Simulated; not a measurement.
**Ge2W: the effect of functional**

The system is Ge2W.

```
CELL_PARAMETERS angstrom
-1.69256 1.69256 4.17633
1.69256 -1.69256 4.17633
1.69256 1.69256 -4.17633
ATOMIC_POSITIONS crystal
W 0.00000 0.00000 0.00000
Ge 0.66670 0.66670 0.00000
Ge 0.33330 0.33330 0.00000
```

The cell isn't the ideal one: volume scaled by 1.06.

Alike in all runs:

* Program: an electronic-structure code
* Task: single point
* Potentials or basis: all-electron LAPW, scalar-relativistic
* Basis error allowed: 0.002 eV/atom
* k mesh: 11 × 11 × 11
* Occupations: fermi-dirac, width 0.05 eV
* Spin: no spin polarisation

```tsv
functional	cutoff	pressure (GPa)	largest force (eV/Å)
LDA	234 eV (chosen from the basis error)	-14.8	0.72
PBEsol	233 eV (chosen from the basis error)	?	?
r2SCAN	233 eV (chosen from the basis error)	-10.4	0.76
```

Question: What does the run with functional PBEsol give?

Answer: Pressure -11.5 GPa; largest force 0.68 eV/Å.

Caveats: the cell's inner coordinates are idealised or old, which leaves forces on the atoms.

Wall-clock times with 3 atoms in the input: LDA single point, 38 s on 2 threads of Arm Neoverse V2; r2SCAN single point, 43 s on 2 threads of Arm Neoverse V2; PBEsol single point, 46 s on 2 threads of Arm Neoverse V1. Each time covers all that its run computed. The hosts were shared, and the program was a development build.
